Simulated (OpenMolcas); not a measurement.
# Tc²⁺ among point charges: CASSCF levels and susceptibility, part 2 of 2

How does a field of 6 point charges split the states of Tc²⁺, and what χT follows?

OpenMolcas 26.06; ANO-RCC-VDZP, DKH2, active space 5 electrons in 5 orbitals (4d), orbitals: per spin and parity. Surroundings: 6 point charges of -1.7 e arranged as a tetragonal octahedron (D4h), 1.91 Å from the ion, with the axial distance 1.757 Å. The active orbitals were held to one l. The steps go on from the part before.

### 6 RASSI: spin-orbit coupling between the states

a.inp

```
&RASSI
NrOfJobIphs=3 1 24 75
1
1 2 3 4 5 6 7 8 9 10 11 12 13 14 15 16 17 18 19 20 21 22 23 24
1 2 3 4 5 6 7 8 9 10 11 12 13 14 15 16 17 18 19 20 21 22 23 24 25 26 27
28 29 30 31 32 33 34 35 36 37 38 39 40 41 42 43 44 45 46 47 48 49 50 51
52 53 54 55 56 57 58 59 60 61 62 63 64 65 66 67 68 69 70 71 72 73 74 75
IphNames
JOB001
JOB002
JOB003
EJob
SpinOrbit
DIPRint=1.0
SOCoupling=1000.0
Subsets=2
Property=9
'ANGMOM' 1 'ANGMOM' 2 'ANGMOM' 3 'MLTPL  1' 1 'MLTPL  1' 2 'MLTPL  1' 3
'AMFI' 1 'AMFI' 2 'AMFI' 3
SOProperty=3
'ANGMOM' 1 'ANGMOM' 2 'ANGMOM' 3
```

The run is started by

```bash
$ OMP_NUM_THREADS=1 MOLCAS_MEM=1689 MOLCAS_PROJECT=a pymolcas a.inp > a.log
```

What it wrote:

```text
SPIN-FREE ENERGIES:
  (Shifted by EMIN (a.u.) =      -4287.6414668358)

 SF State       Relative EMIN(au)   Rel lowest level(eV)    D:o, cm**(-1)      L_eff

     1             0.0000000000        0.0000000000              0.0000         0.0
    26             0.0174009901        0.4735050630           3819.0759         4.4
    27             0.0174009901        0.4735050630           3819.0759         4.4
     2             0.0244296456        0.6647645234           5361.6875         3.0
     3             0.0244296456        0.6647645234           5361.6875         3.0
    28             0.0293338867        0.7982157199           6438.0440         4.5
     4             0.0311714263        0.8482177202           6841.3373         3.1
     5             0.0389194793        1.0590529836           8541.8384         3.0
     7             0.0725440304        1.9740236322          15921.5743         3.4
     6             0.0725440304        1.9740236322          15921.5743         3.4
    29             0.0747070696        2.0328829273          16396.3066         5.1
    30             0.0747070696        2.0328829273          16396.3066         5.1
    31             0.0757089271        2.0601448587          16616.1889         4.7
    32             0.0823890194        2.2419194282          18082.2997         4.4
    33             0.0827621349        2.2520724203          18164.1891         4.7
    34             0.0827621349        2.2520724203          18164.1891         4.7
    35             0.0834356538        2.2703998025          18312.0094         5.2
    36             0.0906088061        2.4655912204          19886.3343         4.6
    37             0.0975004230        2.6531216681          21398.8694         4.5
     8             0.0975160755        2.6535475945          21402.3047         3.9
    38             0.0986889312        2.6854626260          21659.7168         3.8
     9             0.1020221821        2.7761650015          22391.2808         3.9
    10             0.1035303369        2.8172039855          22722.2825         3.9
    11             0.1061214612        2.8877120688          23290.9686         2.8
    12             0.1061214612        2.8877120688          23290.9686         2.8
    13             0.1091103671        2.9690443427          23946.9576         3.1
    39             0.1124411164        3.0596786482          24677.9726         3.7
    14             0.1192283466        3.2443685920          26167.5974         2.1
    40             0.1290675783        3.5121077245          28327.0592         4.1
    41             0.1290675783        3.5121077245          28327.0592         4.1
    42             0.1305389462        3.5521456844          28649.9871         4.2
    15             0.1310827396        3.5669430584          28769.3360         2.1
    43             0.1347581619        3.6669563943          29575.9979         4.2
    44             0.1440093686        3.9186945529          31606.4031         4.6
    45             0.1440093686        3.9186945529          31606.4031         4.6
    46             0.1451484213        3.9496897552          31856.3963         5.3
    16             0.1498851693        4.0785832348          32895.9923         2.6
    47             0.1533622063        4.1731982307          33659.1137         3.8
    48             0.1533622063        4.1731982307          33659.1137         3.8
    17             0.1547489051        4.2109322290          33963.4589         2.6
Eigenvalues of complex Hamiltonian:
   -----------------------------------
  (Shifted by EMIN (a.u.) =      -4287.6414668358)

 SO State       Relative EMIN(au)   Rel lowest level(eV)    D:o, cm**(-1)     J-value

     1            -0.0013267798        0.0000000000              0.0000         1.3
     2            -0.0013267798        0.0000000000              0.0000         1.3
     3            -0.0011962482        0.0035519458             28.6484         2.1
     4            -0.0011962482        0.0035519458             28.6484         2.1
     5            -0.0010553808        0.0073851441             59.5652         2.5
     6            -0.0010553808        0.0073851441             59.5652         2.5
     7             0.0123807181        0.3730000199           3008.4480         3.2
     8             0.0123807181        0.3730000199           3008.4480         3.2
     9             0.0167496860        0.4918856922           3967.3257         3.2
    10             0.0167496860        0.4918856922           3967.3257         3.2
    11             0.0223671220        0.6447439132           5200.2104         3.2
    12             0.0223671220        0.6447439132           5200.2104         3.2
    13             0.0246364396        0.7064951926           5698.2680         3.4
    14             0.0246364396        0.7064951926           5698.2680         3.4
    15             0.0254134004        0.7276373731           5868.7912         3.1
    16             0.0254134004        0.7276373731           5868.7912         3.1
    17             0.0257932727        0.7379742234           5952.1635         3.3
    18             0.0257932727        0.7379742234           5952.1635         3.3
    19             0.0306403450        0.8698697794           7015.9729         3.9
    20             0.0306403450        0.8698697794           7015.9729         3.9
    21             0.0315366395        0.8942591950           7212.6868         2.8
    22             0.0315366395        0.8942591950           7212.6868         2.8
    23             0.0316153502        0.8964010225           7229.9618         2.7
    24             0.0316153502        0.8964010225           7229.9618         2.7
    25             0.0391973059        1.1027165480           8894.0088         2.3
    26             0.0391973059        1.1027165480           8894.0088         2.3
    27             0.0396258337        1.1143773852           8988.0598         1.9
    28             0.0396258337        1.1143773852           8988.0598         1.9
    29             0.0712480153        1.9748607813          15928.3264         2.8
    30             0.0712480153        1.9748607813          15928.3264         2.8
    31             0.0714926830        1.9815185290          15982.0248         3.1
    32             0.0714926830        1.9815185290          15982.0248         3.1
    33             0.0718937196        1.9924312897          16070.0421         3.0
    34             0.0718937196        1.9924312897          16070.0421         3.0
    35             0.0720419137        1.9964638574          16102.5670         3.2
    36             0.0720419137        1.9964638574          16102.5670         3.2
    37             0.0727605756        2.0160196441          16260.2950         3.2
    38             0.0727605756        2.0160196441          16260.2950         3.2
    39             0.0753824358        2.0873640953          16835.7268         3.5
    40             0.0753824358        2.0873640953          16835.7268         3.5
    41             0.0763096979        2.1125961817          17039.2373         3.8
Weights of the five most important spin-orbit-free states for each spin-orbit state.

 SO State  Total energy (au)           Spin-free states, spin, and weights
 -------------------------------------------------------------------------------------------------------
    1        -0.001327       1 2.5  0.9537    3 1.5  0.0218    2 1.5  0.0218   28 0.5  0.0008   18 1.5  0.0003
    2        -0.001327       1 2.5  0.9537    2 1.5  0.0218    3 1.5  0.0218   28 0.5  0.0008   17 1.5  0.0003
    3        -0.001196       1 2.5  0.9583    3 1.5  0.0139    2 1.5  0.0139    5 1.5  0.0077   26 0.5  0.0021
    4        -0.001196       1 2.5  0.9583    2 1.5  0.0139    3 1.5  0.0139    5 1.5  0.0077   26 0.5  0.0021
    5        -0.001055       1 2.5  0.9711    5 1.5  0.0105    3 1.5  0.0080    2 1.5  0.0080   27 0.5  0.0005
    6        -0.001055       1 2.5  0.9711    5 1.5  0.0105    3 1.5  0.0080    2 1.5  0.0080   26 0.5  0.0005
    7         0.012381      26 0.5  0.4093   27 0.5  0.4093    3 1.5  0.0484    2 1.5  0.0484   28 0.5  0.0381
    8         0.012381      26 0.5  0.4093   27 0.5  0.4093    3 1.5  0.0484    2 1.5  0.0484   28 0.5  0.0381
    9         0.016750      26 0.5  0.4045   27 0.5  0.4045    3 1.5  0.0796    2 1.5  0.0796    4 1.5  0.0142
   10         0.016750      26 0.5  0.4045   27 0.5  0.4045    3 1.5  0.0796    2 1.5  0.0796    4 1.5  0.0142
   11         0.022367       3 1.5  0.3835    2 1.5  0.3835   28 0.5  0.1530    1 2.5  0.0392   27 0.5  0.0124
   12         0.022367       3 1.5  0.3835    2 1.5  0.3835   28 0.5  0.1530    1 2.5  0.0392   27 0.5  0.0124
```

These steps: 19 s of run time, 1 thread of Arm Neoverse V2, shared host.

States without spin-orbit coupling:

```
state  degeneracy  E (cm-1)  free-ion L (%)
  6A1           1         0         S (100)
   2E           2      3819          I (28)
   4E           2      5362          G (53)
  2B2           1      6438          I (31)
  4B2           1      6841          F (38)
  4A2           1      8542          G (57)
   4E           2     15922          G (55)
   2E           2     16396          I (50)
  2B1           1     16616          I (50)
  2A1           1     18082          H (30)
   2E           2     18164          I (43)
  2A2           1     18312          I (47)
  2B2           1     19886          I (35)
  2B1           1     21399          H (37)
  4B1           1     21402          G (93)
  2A2           1     21660          F (45)
  4A1           1     22391          G (95)
  4A1           1     22722         G (100)
   4E           2     23291          D (56)
  4B2           1     23947          G (51)
  2B2           1     24678          D (30)
  4B1           1     26168          D (87)
   2E           2     28327          F (35)
  2B1           1     28650          D (44)
```

With spin-orbit coupling:

| E (cm-1) | Degeneracy | Label | 2S+1 | g |
| --- | --- | --- | --- | --- |
| 0.0 | 2 | E3/2 | 6 | 0.90 0.90 9.74 |
| 28.6 | 2 | E3/2 | 6 | 0.90 0.90 5.77 |
| 59.6 | 2 | E1/2 | 6 | 1.98 5.95 5.95 |
| 3008 | 2 | E3/2 | 2 | 0.97 0.97 4.32 |
| 3967 | 2 | E1/2 | 2 | 0.18 0.18 0.54 |
| 5200 | 2 | E3/2 | 4 | 0.12 0.12 6.64 |
| 5698 | 2 | E3/2 | 4 | 1.78 1.78 3.30 |
| 5869 | 2 | E1/2 | 4 | 2.66 2.66 3.22 |
| 5952 | 2 | E1/2 | 4 | 0.17 2.57 2.57 |
| 7016 | 2 | E3/2 | 2 | 1.79 2.09 2.09 |
| 7213 | 2 | E3/2 | 4 | 1.99 2.99 2.99 |
| 7230 | 2 | E1/2 | 4 | 0.00 0.00 5.32 |
| 8894 | 2 | E1/2 | 4 | 1.96 4.01 4.01 |
| 8988 | 2 | E3/2 | 4 | 0.01 0.01 5.90 |
| 15928 | 2 | E1/2 | 4 | 0.04 0.04 8.60 |
| 15982 | 2 | E3/2 | 4 | 1.96 2.94 2.94 |
| 16070 | 2 | E1/2 | 4 | 0.13 0.13 4.92 |
| 16103 | 2 | E3/2 | 2 | 0.95 0.95 1.70 |
| 16260 | 2 | E3/2 | 4 | 0.23 1.97 1.97 |
| 16836 | 2 | E1/2 | 2 | 0.03 0.03 0.17 |
| 17039 | 2 | E3/2 | 2 | 2.61 2.69 2.69 |
| 17951 | 2 | E1/2 | 2 | 0.45 0.45 1.29 |
| 18306 | 2 | E3/2 | 2 | 0.86 0.86 3.37 |
| 18367 | 2 | E1/2 | 2 | 0.84 0.84 1.89 |

The table of states holds 24 of 76 computed; the rest, higher up, is left out. Principal g values are given for doublets only; a zero marks a field direction without first-order Zeeman splitting.

Powder χT (cm³ K/mol): 3.14 at 2 K, 3.32 at 5 K, 3.59 at 10 K, 3.91 at 20 K, 4.19 at 50 K, 4.26 at 100 K, 4.28 at 150 K, 4.29 at 200 K, 4.29 at 250 K, 4.29 at 300 K.

### 7 Outcome

This closing draws on all 2 parts.

| quantity | value |
| --- | --- |
| method | CASSCF |
| spin-free ground state | 6A1, 1-fold in its orbital part |
| lowest level | 2-fold E3/2, g = 0.90, 0.90, 9.74 |
| next level | 28.6 cm⁻¹ |
| χT at 300 K | 4.29 cm³ K/mol |
| effective moment at 300 K | 5.86 μB |

**Reading.** The spin-free ground state (6A1) comes to 100 % from free-ion S terms and keeps the highest spin of the shell. χT at 300 K is 4.29, against 4.39 cm³ K/mol for the spin alone, as a half-filled shell (L = 0) has no orbital moment. An active space of the d shell alone favours high spin; real ions in strong fields can be low spin. The field of point charges can differ much from that of real complexes. With metal d orbitals alone active, the gaps between spin states are rough; where two lie within a few thousand cm-1, their order is open. This is an electrostatic model: the charges have no orbitals.
